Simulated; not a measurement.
# SiAsH₃ (triplet): correlated methods under varied settings

Aim: run SiAsH₃ (triplet) at one geometry under a spread of methods and options, and see what each costs and gives.

Method: the settings change from run to run; program: unnamed code, Gaussian basis.

23 further runs of the same task are left out: 2 for a known fault of the program, 13 that didn't finish, 8 set aside as unsound or not needed.

## 1. The geometry

The geometry is a PBE0/def2-TZVP stationary point (not a proven minimum). No spin-orbit coupling is included. The filled d shell of As may be among the frozen orbitals whatever the setting's name suggests; the logs give the count.

5 atoms, charge 0, spin multiplicity 3.

Atoms are counted from 1 here; the program's logs count them from 0.

Bond lengths: Si1–As2 2.357 Å, Si1–H3 1.488 Å, Si1–H4 1.488 Å, Si1–H5 1.488 Å. Angles: As2–Si1–H3 110.3°, As2–Si1–H4 110.3°, As2–Si1–H5 110.3°, H3–Si1–H4 108.7°, H3–Si1–H5 108.7°, H4–Si1–H5 108.7°.

## 2. HF/6-31G*

Input file in.yaml:

```yaml
crystal:
  periodic: [false, false, false]
  atoms:
    - {symbol: Si, position_ang: [-1.650542, -0.011519, 0.004128]}
    - {symbol: As, position_ang: [0.706158, 0.004928, -0.001766]}
    - {symbol: H, position_ang: [-2.175948, 1.381149, 0.007507]}
    - {symbol: H, position_ang: [-2.158302, -0.715039, 1.213602]}
    - {symbol: H, position_ang: [-2.164376, -0.711463, -1.204855]}
basis:
  gaussian: {orbitals: "6-31G*"}
magnetization: {spin_polarized: true, initial_magnetization: 2}
hamiltonian: {xc: hf}
accuracy: high
output: {orbitals: {seedname: orbitals}}
```

Started as:

```bash
dft run in.yaml --threads 1 --pin off --events-out ev --progress --plain --max-ram 2393MiB
```

Output:

```text
Functional definition: HF
  name "HF"
  cite "Fock, Z. Phys. 61, 126 (1930) doi:10.1007/BF01340294"
  parent pbe
  exchange = exact_x
  correlation = 0
1100 factors; integrals over basis functions are off by at most 4.6e-9 eV
mean field evaluation 1: about -68695.8645 eV, gradient 8.0e0 eV
mean field evaluation 2: about -68695.8981 eV, gradient 8.0e0 eV
mean field evaluation 4: about -68696.8564 eV, gradient 6.3e-1 eV
mean field evaluation 8: about -68696.8636 eV, gradient 1.1e-1 eV
mean field -68696.86390346 eV, -2524.5631840453 hartree, gradient 8.2e-8 eV, S^2 2.015896; 0 other end points of the search recorded, 0 dependent functions left out
reference -68696.86390346 eV, -2524.5631840453 hartree; 26, 24 occupied and 34, 36 virtual orbitals, 1100 factors
Total energy: -68696.86390346 eV, -2524.5631840453 hartree
```

It took 1.4 s on 1 thread of Arm Neoverse V2, shared host.

From the report: ⟨S²⟩ of the determinant 2.016 (pure triplet: 2.00).

## 3. MP2 on UHF/cc-pVDZ

in.yaml: that of step 2 with these lines changed.

```diff
@@ -9,6 +9,5 @@
 basis:
-  gaussian: {orbitals: "6-31G*"}
+  gaussian: {orbitals: cc-pVDZ}
 magnetization: {spin_polarized: true, initial_magnetization: 2}
-hamiltonian: {xc: hf}
-accuracy: high
-output: {orbitals: {seedname: orbitals}}
+correlation: {method: mp2, electrons: valence}
+scf: {lower_state_search: light}
```

Same command.

Output:

```text
Functional definition: HF
  name "HF"
  cite "Fock, Z. Phys. 61, 126 (1930) doi:10.1007/BF01340294"
  parent pbe
  exchange = exact_x
  correlation = 0
640 factors; integrals over basis functions are off by at most 1.0e-3 eV
mean field evaluation 1: about -68703.4641 eV, gradient 8.0e0 eV
mean field evaluation 2: about -68703.4656 eV, gradient 8.0e0 eV
mean field evaluation 4: about -68704.4330 eV, gradient 6.1e-1 eV
mean field evaluation 8: about -68704.4388 eV, gradient 5.9e-3 eV
mean field -68704.43876361 eV, -2524.8415550214 hartree, gradient 1.3e-6 eV, S^2 2.015545; 0 other end points of the search recorded, 0 dependent functions left out
14 core orbitals not correlated: weight in the atoms' cores, before any rotation towards them, 1.000 or more for the frozen orbitals, at most 0.000 for the correlated occupied ones
reference -68704.43876361 eV, -2524.8415550214 hartree; 12, 10 occupied and 34, 36 virtual orbitals, 640 factors
second order -5.09353850 eV of doubles, -0.00000000 eV of singles
Total energy: -68709.53230211 eV, -2525.0287391088 hartree
```

It took 0.99 s on 1 thread of Arm Neoverse V2, shared host.

From the report: ⟨S²⟩ of the determinant 2.016 (pure triplet: 2.00).

## 4. MP2 on UHF/def2-SVP

in.yaml: that of step 3 with these lines changed.

```diff
@@ -9,5 +9,4 @@
 basis:
-  gaussian: {orbitals: cc-pVDZ}
+  gaussian: {orbitals: def2-SVP}
 magnetization: {spin_polarized: true, initial_magnetization: 2}
 correlation: {method: mp2, electrons: valence}
-scf: {lower_state_search: light}
```

The command is unchanged.

Output:

```text
Functional definition: HF
  name "HF"
  cite "Fock, Z. Phys. 61, 126 (1930) doi:10.1007/BF01340294"
  parent pbe
  exchange = exact_x
  correlation = 0
638 factors; integrals over basis functions are off by at most 1.2e-3 eV
mean field evaluation 1: about -68694.2497 eV, gradient 8.1e0 eV
mean field evaluation 2: about -68694.2537 eV, gradient 8.1e0 eV
mean field evaluation 4: about -68695.2084 eV, gradient 8.5e-1 eV
mean field evaluation 8: about -68695.2157 eV, gradient 2.6e-4 eV
mean field -68695.21571925 eV, -2524.5026143929 hartree, gradient 1.9e-6 eV, S^2 2.015968; 0 other end points of the search recorded, 0 dependent functions left out
14 core orbitals not correlated: weight in the atoms' cores, before any rotation towards them, 1.000 or more for the frozen orbitals, at most 0.000 for the correlated occupied ones
reference -68695.21571925 eV, -2524.5026143929 hartree; 12, 10 occupied and 39, 41 virtual orbitals, 638 factors
second order -7.99675576 eV of doubles, -0.00000000 eV of singles
Total energy: -68703.21247501 eV, -2524.7964897465 hartree
```

It took 0.78 s on 1 thread of Arm Neoverse V2, shared host.

From the report: ⟨S²⟩ of the determinant 2.016 (pure triplet: 2.00).

## 5. BCCD(T) on UHF/STO-3G

in.yaml: that of step 4 with these lines changed.

```diff
@@ -9,4 +9,6 @@
 basis:
-  gaussian: {orbitals: def2-SVP}
+  gaussian: {orbitals: STO-3G}
 magnetization: {spin_polarized: true, initial_magnetization: 2}
-correlation: {method: mp2, electrons: valence}
+hamiltonian: {pseudopotentials: {relativity: none}}
+correlation: {method: bccd_t, electrons: valence}
+scf: {omitted_lower_state_checks: [cluster_reference]}
```

Same command.

Output:

```text
Functional definition: HF
  name "HF"
  cite "Fock, Z. Phys. 61, 126 (1930) doi:10.1007/BF01340294"
  parent pbe
  exchange = exact_x
  correlation = 0
these checks for a lower state are left out or cut short: cluster_reference
306 factors; integrals over basis functions are off by at most 3.4e-5 eV
mean field evaluation 1: about -67936.0393 eV, gradient 7.0e0 eV
mean field evaluation 2: about -67936.0506 eV, gradient 7.0e0 eV
mean field evaluation 4: about -67936.6280 eV, gradient 6.1e-1 eV
mean field evaluation 8: about -67936.6379 eV, gradient 4.5e-3 eV
mean field -67936.63792554 eV, -2496.6253946564 hartree, gradient 5.7e-6 eV, S^2 2.015154; 0 other end points of the search recorded, 0 dependent functions left out
14 core orbitals not correlated: weight in the atoms' cores, before any rotation towards them, 1.000 or more for the frozen orbitals, at most 0.000 for the correlated occupied ones
reference -67936.63792554 eV, -2496.6253946564 hartree; 12, 10 occupied and 4, 6 virtual orbitals, 306 factors
second order -1.31358413 eV of doubles, -0.00000000 eV of singles
cycle   1  -1.71867670 eV  change   -4.1e-1 eV  update   5.6e-2
cycle   2  -1.94453923 eV  change   -2.3e-1 eV  update   2.3e-2
cycle   3  -1.95322737 eV  change   -8.7e-3 eV  update   5.6e-3
cycle   4  -1.95546509 eV  change   -2.2e-3 eV  update   2.6e-3
cycle   5  -1.95592605 eV  change   -4.6e-4 eV  update   1.1e-3
cycle   6  -1.95587351 eV  change    5.3e-5 eV  update   4.1e-4
cycle   7  -1.95591453 eV  change   -4.1e-5 eV  update   1.5e-4
cycle   8  -1.95595901 eV  change   -4.4e-5 eV  update   3.8e-5
cycle   9  -1.95595565 eV  change    3.4e-6 eV  update   1.4e-5
perturbative correction -0.01572024 eV, -0.0005777081 hartree
Total energy: -67938.60960143 eV, -2496.6978524089 hartree
Checks for a lower state left out: cluster_reference
```

Run time: 0.45 s. Hardware: 1 thread of Arm Neoverse V2, shared host.

From the report: ⟨S²⟩ of the determinant 2.015 (pure triplet: 2.00); correlation -1.9717 eV; largest double amplitude 0.09.

## 6. BCCD/def2-SVP

in.yaml: that of step 5 with these lines changed.

```diff
@@ -9,6 +9,5 @@
 basis:
-  gaussian: {orbitals: STO-3G}
+  gaussian: {orbitals: def2-SVP}
 magnetization: {spin_polarized: true, initial_magnetization: 2}
-hamiltonian: {pseudopotentials: {relativity: none}}
-correlation: {method: bccd_t, electrons: valence}
-scf: {omitted_lower_state_checks: [cluster_reference]}
+hamiltonian: {xc: {name: PBE0}}
+correlation: {method: bccd, electrons: outside_noble_gas, diis_vectors: 4}
```

Launched as before.

Output:

```text
Functional definition: PBE0
  name "PBE0"
  cite "Adamo & Barone, J. Chem. Phys. 110, 6158 (1999) doi:10.1063/1.478522"
  cite "Perdew, Burke & Ernzerhof, Phys. Rev. Lett. 77, 3865 (1996) doi:10.1103/PhysRevLett.77.3865"
  parent pbe
  parameter a = 0.25
  parameter kappa = 0.804
  parameter beta = 0.06672455060314922
  exchange = (1 - a)*pbe_x(kappa = kappa, mu = beta*pi^2/3) + a*exact_x
  correlation = pbe_c(beta = beta)
638 factors; integrals over basis functions are off by at most 1.2e-3 eV
mean field evaluation 1: about -68745.4163 eV, gradient 7.3e0 eV
mean field evaluation 2: about -68745.4299 eV, gradient 7.3e0 eV
mean field evaluation 4: about -68745.8272 eV, gradient 1.1e0 eV
mean field evaluation 8: about -68745.8325 eV, gradient 1.5e-2 eV
mean field evaluation 16: about -68745.8325 eV, gradient 1.0e-5 eV
mean field -68745.83251180 eV, -2526.3627472099 hartree, gradient 2.5e-6 eV, S^2 2.005650; 0 other end points of the search recorded, 0 dependent functions left out
19 core orbitals not correlated: weight in the atoms' cores, before any rotation towards them, 1.000 or more for the frozen orbitals, at most 0.000 for the correlated occupied ones
reference -68694.78868714 eV, -2524.4869212524 hartree; 7, 5 occupied and 39, 41 virtual orbitals, 638 factors
second order -4.89378291 eV of doubles, -0.19988741 eV of singles
cycle   1  -5.75673545 eV  change   -6.7e-1 eV  update   6.2e-2
cycle   2  -5.96423747 eV  change   -2.1e-1 eV  update   1.9e-2
cycle   3  -6.00176632 eV  change   -3.8e-2 eV  update   6.3e-3
cycle   4  -6.00238813 eV  change   -6.2e-4 eV  update   2.1e-3
cycle   5  -6.00219398 eV  change    1.9e-4 eV  update   7.2e-4
cycle   6  -6.00213155 eV  change    6.2e-5 eV  update   2.4e-4
cycle   7  -6.00217445 eV  change   -4.3e-5 eV  update   8.6e-5
cycle   8  -6.00220413 eV  change   -3.0e-5 eV  update   3.4e-5
cycle   9  -6.00221902 eV  change   -1.5e-5 eV  update   1.4e-5
Total energy: -68700.79090616 eV, -2524.7074987329 hartree
```

Wall time 3.4 s (1 thread of Arm Neoverse V2, shared host).

From the report: ⟨S²⟩ of the determinant 2.006 (pure triplet: 2.00); correlation -6.0022 eV; largest double amplitude 0.06.

## 7. CCSD(T) on UHF/def2-mTZVP

in.yaml: that of step 6 with these lines changed.

```diff
@@ -9,5 +9,5 @@
 basis:
-  gaussian: {orbitals: def2-SVP}
+  gaussian: {orbitals: def2-mTZVP}
 magnetization: {spin_polarized: true, initial_magnetization: 2}
-hamiltonian: {xc: {name: PBE0}}
-correlation: {method: bccd, electrons: outside_noble_gas, diis_vectors: 4}
+correlation: {method: ccsd_t, electrons: outside_noble_gas}
+accuracy: high
```

Launched as before.

Output:

```text
Functional definition: HF
  name "HF"
  cite "Fock, Z. Phys. 61, 126 (1930) doi:10.1007/BF01340294"
  parent pbe
  exchange = exact_x
  correlation = 0
1172 factors; integrals over basis functions are off by at most 4.5e-9 eV
mean field evaluation 1: about -68704.0744 eV, gradient 8.3e0 eV
mean field evaluation 2: about -68704.0801 eV, gradient 8.3e0 eV
mean field evaluation 4: about -68705.1303 eV, gradient 1.0e0 eV
mean field evaluation 8: about -68705.1369 eV, gradient 1.4e-2 eV
mean field evaluation 16: about -68704.9876 eV, gradient 2.9e0 eV
mean field evaluation 32: about -68702.4520 eV, gradient 8.7e-4 eV
mean field evaluation 64: about -68702.4514 eV, gradient 1.3e-1 eV
mean field -68705.13691346 eV, -2524.8672115552 hartree, gradient 2.4e-8 eV, S^2 2.015570; 2 other end points of the search recorded, 0 dependent functions left out
determinant -68705.13691346 eV, -2524.8672115552 hartree, with singles and doubles -68710.11697156 eV, -2525.0502253149 hartree
determinant -68702.45198476 eV, -2524.7685422452 hartree, with singles and doubles -68707.47509488 eV, -2524.9531381377 hartree
determinant -68702.45197308 eV, -2524.7685418162 hartree, with singles and doubles -68707.47511973 eV, -2524.9531390506 hartree
19 core orbitals not correlated: weight in the atoms' cores, before any rotation towards them, 1.000 or more for the frozen orbitals, at most 0.000 for the correlated occupied ones
reference -68705.13691346 eV, -2524.8672115552 hartree; 7, 5 occupied and 41, 43 virtual orbitals, 1172 factors
second order -4.02767442 eV of doubles, -0.00000000 eV of singles
cycle   1  -4.96105827 eV  change   -2.2e-1 eV  update   2.0e-2
cycle   2  -4.97816918 eV  change   -1.7e-2 eV  update   5.8e-3
cycle   3  -4.98172947 eV  change   -3.6e-3 eV  update   1.8e-3
cycle   4  -4.98215053 eV  change   -4.2e-4 eV  update   4.6e-4
cycle   5  -4.98212329 eV  change    2.7e-5 eV  update   1.6e-4
cycle   6  -4.98217715 eV  change   -5.4e-5 eV  update   5.5e-5
cycle   7  -4.98220578 eV  change   -2.9e-5 eV  update   2.2e-5
cycle   8  -4.98220698 eV  change   -1.2e-6 eV  update   6.9e-6
cycle   9  -4.98220528 eV  change    1.7e-6 eV  update   1.8e-6
cycle  10  -4.98220504 eV  change    2.3e-7 eV  update   6.0e-7
cycle  11  -4.98220500 eV  change    4.6e-8 eV  update   2.2e-7
cycle  12  -4.98220501 eV  change   -1.2e-8 eV  update   8.7e-8
cycle  13  -4.98220503 eV  change   -1.9e-8 eV  update   3.7e-8
cycle  14  -4.98220502 eV  change    7.6e-9 eV  update   2.0e-8
cycle  15  -4.98220493 eV  change    9.6e-8 eV  update   6.2e-8
cycle  16  -4.98220491 eV  change    1.3e-8 eV  update   1.9e-8
cycle  17  -4.98220491 eV  change    3.1e-9 eV  update   6.0e-9
cycle  18  -4.98220491 eV  change   1.9e-10 eV  update   3.1e-9
cycle  19  -4.98220491 eV  change   4.2e-10 eV  update   1.7e-9
cycle  20  -4.98220491 eV  change  -2.3e-10 eV  update  8.3e-10
perturbative correction -0.13797916 eV, -0.0050706405 hartree
Total energy: -68710.25709752 eV, -2525.0553748490 hartree
```

Wall time 7 s (1 thread of Arm Neoverse V2, shared host); peak memory 0.25 GiB.

From the report: ⟨S²⟩ of the determinant 2.016 (pure triplet: 2.00); correlation -5.1202 eV; T1 0.015; largest double amplitude 0.04.

## 8. HF/STO-3G

in.yaml: that of step 7 with these lines changed.

```diff
@@ -9,5 +9,5 @@
 basis:
-  gaussian: {orbitals: def2-mTZVP}
+  gaussian: {orbitals: STO-3G}
 magnetization: {spin_polarized: true, initial_magnetization: 2}
-correlation: {method: ccsd_t, electrons: outside_noble_gas}
-accuracy: high
+hamiltonian: {xc: hf}
+output: {forces: true, orbitals: {seedname: orbitals}}
```

Same command.

Output:

```text
Functional definition: HF
  name "HF"
  cite "Fock, Z. Phys. 61, 126 (1930) doi:10.1007/BF01340294"
  parent pbe
  exchange = exact_x
  correlation = 0
306 factors; integrals over basis functions are off by at most 3.4e-5 eV
mean field evaluation 1: about -67936.0393 eV, gradient 7.0e0 eV
mean field evaluation 2: about -67936.0506 eV, gradient 7.0e0 eV
mean field evaluation 4: about -67936.6280 eV, gradient 6.1e-1 eV
mean field evaluation 8: about -67936.6379 eV, gradient 4.5e-3 eV
mean field -67936.63792554 eV, -2496.6253946564 hartree, gradient 7.2e-6 eV, S^2 2.015154; 0 other end points of the search recorded, 0 dependent functions left out
the calculation of the forces begins
reference -67936.63792554 eV, -2496.6253946564 hartree; 26, 24 occupied and 4, 6 virtual orbitals, 306 factors
Total energy: -67936.63792554 eV, -2496.6253946564 hartree
Atom 0 at    -1.650542    -0.011519     0.004128 Å, force    -0.682735    -0.004765     0.001708 eV/Å
Atom 1 at     0.706158     0.004928    -0.001766 Å, force    -0.791606    -0.005524     0.001980 eV/Å
Atom 2 at    -2.175948     1.381149     0.007507 Å, force     0.502752    -1.617208    -0.003654 eV/Å
Atom 3 at    -2.158302    -0.715039     1.213602 Å, force     0.482270     0.815824    -1.403564 eV/Å
Atom 4 at    -2.164376    -0.711463    -1.204855 Å, force     0.489319     0.811673     1.403530 eV/Å
Dipole moment:    -0.130545    -0.000911     0.000327 e Å
```

Wall time 0.27 s (1 thread of Arm Neoverse V2, shared host).

From the report: ⟨S²⟩ of the determinant 2.015 (pure triplet: 2.00).

## 9. CASCI(2,3)/6-31G

in.yaml: that of step 8 with these lines changed.

```diff
@@ -9,5 +9,5 @@
 basis:
-  gaussian: {orbitals: STO-3G}
-magnetization: {spin_polarized: true, initial_magnetization: 2}
-hamiltonian: {xc: hf}
-output: {forces: true, orbitals: {seedname: orbitals}}
+  gaussian: {orbitals: 6-31G}
+magnetization: {spin_polarized: false, initial_magnetization: 2}
+correlation: {active_space: {window: {electrons: 2, orbitals: 3}, fixed_orbitals: true, states: [{multiplicity: 3, weights: [1, 1]}], root: 0}}
+scf: {lower_state_search: full}
```

Launched as before.

Output:

```text
Functional definition: HF
  name "HF"
  cite "Fock, Z. Phys. 61, 126 (1930) doi:10.1007/BF01340294"
  parent pbe
  exchange = exact_x
  correlation = 0
867 factors; integrals over basis functions are off by at most 7.5e-8 eV
mean field evaluation 1: about -68693.2901 eV, gradient 8.3e0 eV
mean field evaluation 2: about -68693.2957 eV, gradient 8.3e0 eV
mean field evaluation 4: about -68693.9432 eV, gradient 8.4e-1 eV
mean field evaluation 8: about -68693.9459 eV, gradient 2.0e-4 eV
mean field evaluation 16: about -68643.0472 eV, gradient 3.8e1 eV
mean field evaluation 32: about -68693.9459 eV, gradient 5.9e-4 eV
mean field evaluation 64: about -68693.9459 eV, gradient 3.1e-4 eV
mean field -68693.94589594 eV, -2524.4559492468 hartree, gradient 2.5e-6 eV, S^2 2.000000; 5 other end points of the search recorded, 0 dependent functions left out
reference -68693.94589594 eV, -2524.4559492468 hartree; 26, 24 occupied and 22, 24 virtual orbitals, 867 factors
state -68693.94589594 eV, -2524.4559492468 hartree
state -68686.96892866 eV, -2524.1995504286 hartree
Total energy: -68693.94589594 eV, -2524.4559492468 hartree
```

Wall time 1.6 s (1 thread of Arm Neoverse V2, shared host).

From the report: 4 determinants; active occupations (of the averaged states) 1.00, 0.50, 0.50. With so small a space the active step adds no correlation: the energy is the mean field's.

## 10. MP2 on UHF/6-31G

in.yaml: that of step 9 with these lines changed.

```diff
@@ -10,4 +10,3 @@
   gaussian: {orbitals: 6-31G}
-magnetization: {spin_polarized: false, initial_magnetization: 2}
-correlation: {active_space: {window: {electrons: 2, orbitals: 3}, fixed_orbitals: true, states: [{multiplicity: 3, weights: [1, 1]}], root: 0}}
-scf: {lower_state_search: full}
+magnetization: {spin_polarized: true, initial_magnetization: 2}
+correlation: {method: mp2, electrons: outside_noble_gas}
```

Same command.

Output:

```text
Functional definition: HF
  name "HF"
  cite "Fock, Z. Phys. 61, 126 (1930) doi:10.1007/BF01340294"
  parent pbe
  exchange = exact_x
  correlation = 0
486 factors; integrals over basis functions are off by at most 3.5e-4 eV
mean field evaluation 1: about -68693.2633 eV, gradient 6.8e0 eV
mean field evaluation 2: about -68693.3362 eV, gradient 6.9e0 eV
mean field evaluation 4: about -68694.0142 eV, gradient 5.5e-1 eV
mean field evaluation 8: about -68694.0217 eV, gradient 1.2e-1 eV
mean field -68694.02242704 eV, -2524.4587617131 hartree, gradient 4.0e-6 eV, S^2 2.013872; 0 other end points of the search recorded, 0 dependent functions left out
19 core orbitals not correlated: weight in the atoms' cores, before any rotation towards them, 0.999 or more for the frozen orbitals, at most 0.000 for the correlated occupied ones
reference -68694.02242704 eV, -2524.4587617131 hartree; 7, 5 occupied and 22, 24 virtual orbitals, 486 factors
second order -2.23413503 eV of doubles, -0.00000000 eV of singles
Total energy: -68696.25656208 eV, -2524.5408646613 hartree
```

Run time: 0.57 s. Hardware: 1 thread of Arm Neoverse V2, shared host.

From the report: ⟨S²⟩ of the determinant 2.014 (pure triplet: 2.00).

## 11. The runs in one table

```
                                       level         correlated  functions  energy (eV)    time
                                   HF/6-31G*                            60  -68696.8639   1.4 s
                          MP2 on UHF/cc-pVDZ            valence         60  -68709.5323  0.99 s
                         MP2 on UHF/def2-SVP            valence         65  -68703.2125  0.78 s
                       BCCD(T) on UHF/STO-3G            valence         30  -67938.6096  0.45 s
            BCCD/def2-SVP (on PBE0 orbitals)  outside noble gas         65  -68700.7909   3.4 s
                   CCSD(T) on UHF/def2-mTZVP  outside noble gas         67  -68710.2571     7 s
                                   HF/STO-3G                            30  -67936.6379  0.27 s
CASCI(2,3)/6-31G (lowest root of an average)                            48  -68693.9459   1.6 s
                            MP2 on UHF/6-31G  outside noble gas         48  -68696.2566  0.57 s
```

## 12. Results

```
quantity                           value
    runs                               9
quickest               HF/STO-3G, 0.27 s
 slowest  CCSD(T) on UHF/def2-mTZVP, 7 s
```

In words: Total energies in different bases, with other cores or another treatment of relativity can't be set against each other. CCSD(T) on UHF/def2-mTZVP took 26 times as long as HF/STO-3G; the jobs differ in more than the method.
